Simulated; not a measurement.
**AlRh: one atom moved over a plane**

This session takes AlRh and sets out to map the energy of atom 2 (Rh) over a plane.

Program: an electronic-structure code. Level of theory: DFT PBE, scalar-relativistic, plane waves, PAW. These are calculated values, not measurements.

**1. The structure to begin with**

The structure is cubic, space group Pm-3m (No. 221). The conventional cell has a = 2.977 Å, b = 2.977 Å, c = 2.977 Å, α = 90.00°, β = 90.00°, γ = 90.00°. Al (site symmetry m-3m) is surrounded by 8 Rh at 2.58 Å. Around Rh (site symmetry m-3m) lie 8 Al at 2.58 Å.

As a file:

```
Al Rh
1.0
     2.97732    0.00000    0.00000
     0.00000    2.97732    0.00000
     0.00000    0.00000    2.97732
Al Rh
1 1
Direct
  0.00000 0.00000 0.00000
  0.50000 0.50000 0.50000
```

Source of the structure: the Materials Project (structure only).

**2. A first look at the start**

File input.yaml:

```yaml
crystal:
  lattice:
    - [2.97732247, 0.0, 0.0]
    - [0.0, 2.97732247, 0.0]
    - [0.0, 0.0, 2.97732247]
  atoms:
    - { symbol: Al, position: [0.0, 0.0, 0.0] }
    - { symbol: Rh, position: [0.5, 0.5, 0.5] }
basis:
  ecutwfc: 420
kpoints:
  mp_grid: { grid: [6, 6, 6] }
hamiltonian:
  xc: pbe
scf:
  occupations: { method: gaussian, width: 0.1 }
output:
  forces: true
  stress: true
  eigenvalues: true
```

Run with:

```console
> dft run input.yaml --threads 1 --pin off --max-ram 1228MiB --backend cpu --events-out ev --progress --plain --runs-dir out
```

The program printed, shortened:

```text
[...]
SCF converged after 6 iterations
Free energy (F): -6942.533071 eV
[...]
E sigma→0 (E₀):  -6942.532038 eV
Entropy (-TS):   -0.002064 eV (-1.032 meV/atom)
Fermi energy:    17.170363 eV
[...]
--- Forces (eV/Å), atoms counted from 1 ---
  atom   1  Al    -0.00000000     0.00000000     0.00000000
  atom   2  Rh     0.00000000    -0.00000000    -0.00000000
[...]
--- Stress (GPa, compression-positive) ---
        5.126855       0.000000       0.000000
       -0.000000       5.126855      -0.000000
        0.000000      -0.000000       5.126855
  P = ⅓ Tr σ = 5.1269 GPa (51.269 kbar)
--- Band table (eV; the first three rows and the last of 20) ---
  k-point 0: bands = ["-61.7210", "-29.5912", "-29.5912", "-29.5912", "6.2737", "12.1528", "12.1528", "15.4089", "15.4089", "15.4089", "22.1749", "22.1749", "22.1749", "26.6420"]
[...]
```

Wall time 0.65 s (1 thread of an x86-64 CPU, shared host); peak memory 0.32 GiB.

No relaxation comes first: the listed cell is the starting point.

**3. Zero of the scan**

Edit input.yaml of step 2 so:

```diff
@@ -11,3 +11,3 @@
 kpoints:
-  mp_grid: { grid: [6, 6, 6] }
+  mp_grid: { grid: [16, 16, 16] }
 hamiltonian:
@@ -15,3 +15,3 @@
 scf:
-  occupations: { method: gaussian, width: 0.1 }
+  occupations: { method: gaussian, width: 0.15 }
 output:
@@ -20 +20,5 @@
   eigenvalues: true
+  write_density: true
+  write_potential: true
+  elf: true
+  volumetric_format: npy
```

Run with:

```console
> dft run input.yaml --threads 1 --pin off --max-ram 1228MiB --backend cpu --events-out ev --progress --plain --runs-dir out
```

The program printed, shortened:

```text
Warning: RAYON_NUM_THREADS=1 ignored (pool sized by the plan → 1); use --threads N
[...]
Pseudopotentials: kind: paw
Pseudopotential: Al, paw, valence charge 3, recommended cutoff 420 eV (normal), Al.paw
Pseudopotential: Rh, paw, valence charge 17, recommended cutoff 420 eV (normal), Rh.paw
Functional definition: PBE
[...]
Crystal: 2 atoms, lattice volume = 26.392 Å³
Basis set: ecut = 420 eV, 485 PW (Γ), exchange–correlation on 40×40×40 points (8 copies of the dense FFT grid, shifted against one another)
Bands: 14, of which v1, the nominal top of the filled ones, is band 10 counted from 1 (9 counted from 0)
Symmetry: 48 space group operations
Space group: Pm-3m (ITA 221), of the structure as read, at distance tolerance 3.0e-5 Å
k-points: 165 of 4096
[...]
SCF iter   1: F=—  HF=-6942.536259 eV  |F-HF|=—  |Δ(HF+E_count)|=         —  Δρ=1.68e-3  dr2=3.53e-4  ethr=1.77e-3  ⟨swp⟩=4.5  Hψ=10962  notcnv=0
[...]
SCF iter   6: F=-6942.536923 eV  HF=-6942.536923 eV  |F-HF|=1.33e-10  |Δ(HF+E_count)|=  2.18e-11  Δρ=8.68e-7  dr2=1.68e-10  ethr=3.49e-12  ⟨swp⟩=4.2  Hψ=11628  notcnv=0
[...]
SCF converged after 6 iterations
Free energy (F): -6942.536923 eV
[...]
E sigma→0 (E₀):  -6942.534096 eV
Entropy (-TS):   -0.005654 eV (-2.827 meV/atom)
Fermi energy:    17.154192 eV
[...]
--- Forces (eV/Å), atoms counted from 1 ---
  atom   1  Al    -0.00000000    -0.00000000     0.00000000
  atom   2  Rh     0.00000000    -0.00000000    -0.00000000
[...]
--- Stress (GPa, compression-positive) ---
        4.977223      -0.000000      -0.000000
       -0.000000       4.977223       0.000000
       -0.000000       0.000000       4.977223
  P = ⅓ Tr σ = 4.9772 GPa (49.772 kbar)
--- Band table (eV; the first three rows and the last of 165) ---
  k-point 0: bands = ["-61.7304", "-29.5995", "-29.5995", "-29.5995", "6.2731", "12.1495", "12.1495", "15.4040", "15.4040", "15.4040", "22.1737", "22.1737", "22.1737", "26.6400"]
[...]
```

It took 3.1 s on 1 thread of an x86-64 CPU, shared host; peak memory 0.38 GiB.

Density in a lattice plane of the grid's cell (edges 2.98 and 2.98 Å, at 0.000 of the third edge), which holds Al.

Ten even steps from '0' (0.06 e/Å³) to '9' (0.28 e/Å³):
```
000023567766666776532000
000134667766666776643100
112345777777777777754321
233567788777777788776533
555677888887778888877655
666778888888888888887766
677778888899999888887777
667777888999999988877776
666677788999999988777666
666677788999999988777666
666677788999999988777666
667777888999999988877776
677778888899999888887777
666778888888888888887766
555677888887778888877655
233567788777777788776533
112345777777777777754321
000134667766666776643100
000023567766666776532000
000013567666666676531000
```
Columns run along the first of these edges and rows up along the second, over one cell in 24 and 20 even steps from the bottom left corner. Atoms in the plane (fractional): Al at (0.00, 0.00).

ELF in the same plane.

Ten even steps from '0' (0.02) to '9' (0.47):
```
210002468888888886420001
000013689988888998631000
000135799988888999753100
012368999988888999986321
445789999887778899998754
677899998877777889999877
889999988777777788999998
889998887776667778889998
888888877766666777888888
888888777766666777788888
888888877766666777888888
889998887776667778889998
889999988777777788999998
677899998877777889999877
445789999887778899998754
012368999988888999986321
000135799988888999753100
000013689988888998631000
210002468888888886420001
321001468888888886410012
```
Columns run along the first of these edges and rows up along the second, over one cell in 24 and 20 even steps from the bottom left corner. Atoms in the plane (fractional): Al at (0.00, 0.00).

Both are smooth fields of the valence electrons: close to the nuclei they are not physical.

Maxima of ELF outside the ion cores: 0.49 on the Al–Rh line, 1.0 Å from Al; 0.48 beside Al, off the lines to its neighbours, 1.1 Å from Al.

Reference values: F = -6942.5369 eV; pressure 4.98 GPa; largest force 0.000 eV/Å; gap on the mesh none (metal).

**4. Changed: mp_grid.grid [20, 20, 20], hubbard.sites [{species: Rh, l: d, u_eff: 2.0}], hubbard.double_counting amf**

Edit input.yaml of step 3 so:

```diff
@@ -11,5 +11,6 @@
 kpoints:
-  mp_grid: { grid: [16, 16, 16] }
+  mp_grid: { grid: [20, 20, 20] }
 hamiltonian:
   xc: pbe
+  hubbard: { sites: [{ species: Rh, l: d, u_eff: 2.0 }], double_counting: amf }
 scf:
@@ -18,7 +19,3 @@
   forces: true
+  eigenvalues: true
   stress: true
-  eigenvalues: true
-  write_density: true
-  write_potential: true
-  elf: true
-  volumetric_format: npy
```

Run with:

```console
> dft run input.yaml --threads 1 --pin off --max-ram 1228MiB --backend cpu --events-out ev --progress --plain --runs-dir out
```

The program printed, shortened:

```text
Warning: RAYON_NUM_THREADS=1 ignored (pool sized by the plan → 1); use --threads N
Al: projections on atomic orbitals take those of the free atom [Ne] 3s2 3p1, of charge +0.00 (hamiltonian.pseudopotentials.projection_atoms); the dataset's partial waves leave at most 3.3e-8 of an orbital's norm unspanned inside its sphere
Rh: projections on atomic orbitals take those of the free atom [Ar 3d10] 4s2 4p6 4d8 5s1, of charge +0.00 (hamiltonian.pseudopotentials.projection_atoms); the dataset's partial waves leave at most 8.9e-6 of an orbital's norm unspanned inside its sphere
[...]
Pseudopotentials: kind: paw
Pseudopotential: Al, paw, valence charge 3, recommended cutoff 420 eV (normal), Al.paw
Pseudopotential: Rh, paw, valence charge 17, recommended cutoff 420 eV (normal), Rh.paw
Functional definition: PBE
[...]
Crystal: 2 atoms, lattice volume = 26.392 Å³
[...]
SCF iter   7: F=-6942.561527 eV  HF=-6942.561527 eV  |F-HF|=9.24e-10  |Δ(HF+E_count)|=   5.99e-9  Δρ=2.50e-6  dr2=1.22e-9  ethr=2.76e-10  ⟨swp⟩=2.1  Hψ=12505  notcnv=0
[...]
SCF converged after 7 iterations
Free energy (F): -6942.561527 eV
[...]
E sigma→0 (E₀):  -6942.558873 eV
Entropy (-TS):   -0.005308 eV (-2.654 meV/atom)
Fermi energy:    17.193315 eV
[...]
DFT+U double counting: amf (around mean field; hamiltonian.hubbard.double_counting)
--- Forces (eV/Å), atoms counted from 1 ---
  atom   1  Al    -0.00000000     0.00000000    -0.00000000
  atom   2  Rh     0.00000000    -0.00000000     0.00000000
[...]
--- Stress (GPa, compression-positive) ---
        4.894438      -0.000000       0.000000
       -0.000000       4.894438       0.000000
        0.000000       0.000000       4.894438
  P = ⅓ Tr σ = 4.8944 GPa (48.944 kbar)
--- Band table (eV; the first three rows and the last of 286) ---
  k-point 0: bands = ["-61.7607", "-29.6278", "-29.6278", "-29.6278", "6.2739", "12.2590", "12.2590", "15.2994", "15.2994", "15.2994", "22.1754", "22.1754", "22.1754", "26.6395"]
[...]
Occupation matrices written to <dir>
```

Wall time 9 s (1 thread of an x86-64 CPU, shared host); peak memory 0.48 GiB.

```csv
run,ending,energy change,pressure (GPa),gap (eV),force (eV/Å),cycles,time
step 3,converged,0,5.0,0.00,0.00,6,3.1 s
variant,converged,-12.3 meV/atom (U changed: no physical gain or loss),4.9,0.00,0.00,7,9 s
```

Changing the k-point mesh and Hubbard U moves the energy by -12.3 meV/atom. The U term adds an energy of its own, so the shift says nothing about which run is better.

**5. Setting up one atom moved over a plane**

Atom 2 (Rh) is moved by p along (0.000, 1.000, 0.000) and q along (0.000, 0.000, 1.000) (Å), all else fixed; its images in the other cells move with it. Points alike by symmetry are run once.

**6. Point p = -0.450, q = -0.450**

Edit input.yaml of step 3 so:

```diff
@@ -7,3 +7,3 @@
     - { symbol: Al, position: [0.0, 0.0, 0.0] }
-    - { symbol: Rh, position: [0.5, 0.5, 0.5] }
+    - { symbol: Rh, position: [0.5, 0.348857487, 0.348857487] }
 basis:
@@ -20,5 +20 @@
   eigenvalues: true
-  write_density: true
-  write_potential: true
-  elf: true
-  volumetric_format: npy
```

Run with:

```console
> dft run input.yaml --threads 1 --pin off --max-ram 1228MiB --backend cpu --events-out ev --progress --plain --runs-dir out
```

The program printed, shortened:

```text
Warning: RAYON_NUM_THREADS=1 ignored (pool sized by the plan → 1); use --threads N
[...]
Pseudopotentials: kind: paw
Pseudopotential: Al, paw, valence charge 3, recommended cutoff 420 eV (normal), Al.paw
Pseudopotential: Rh, paw, valence charge 17, recommended cutoff 420 eV (normal), Rh.paw
Functional definition: PBE
[...]
Crystal: 2 atoms, lattice volume = 26.392 Å³
Basis set: ecut = 420 eV, 485 PW (Γ), exchange–correlation on 40×40×40 points (8 copies of the dense FFT grid, shifted against one another)
Bands: 14, of which v1, the nominal top of the filled ones, is band 10 counted from 1 (9 counted from 0)
Symmetry: 4 space group operations
Space group: Amm2 (ITA 38), of the structure as read, at distance tolerance 3.0e-5 Å
k-points: 657 of 4096 (time reversal used)
[...]
the search or the solves at the SCF's close seem to have found levels that the self-consistency loop had missed (the run counts 2). By its estimate they hold under 1e-12 electrons; where the run keeps them, the occupations were computed again with them
[...]
SCF converged after 6 iterations
Free energy (F): -6940.723661 eV
[...]
E sigma→0 (E₀):  -6940.720205 eV
Entropy (-TS):   -0.006912 eV (-3.456 meV/atom)
Fermi energy:    16.970226 eV
[...]
--- Forces (eV/Å), atoms counted from 1 ---
  atom   1  Al     0.00000000    -5.01271403    -5.01271403
  atom   2  Rh     0.00000000     5.01282004     5.01282004
[...]
--- Stress (GPa, compression-positive) ---
       58.090804      -0.000000       0.000000
       -0.000000      28.263241      27.578926
        0.000000      27.578926      28.263241
  P = ⅓ Tr σ = 38.2058 GPa (382.058 kbar)
--- Band table (eV; the first three rows and the last of 657) ---
  k-point 0: bands = ["-61.8360", "-29.8613", "-29.8188", "-29.6070", "6.4025", "11.5045", "11.8128", "14.4671", "15.2181", "15.2801", "22.1961", "22.5957", "23.3745", "27.0177"]
[...]
```

Wall time 20 s (1 thread of an x86-64 CPU, shared host); peak memory 0.61 GiB.

(Continued in part 2 of 2.)
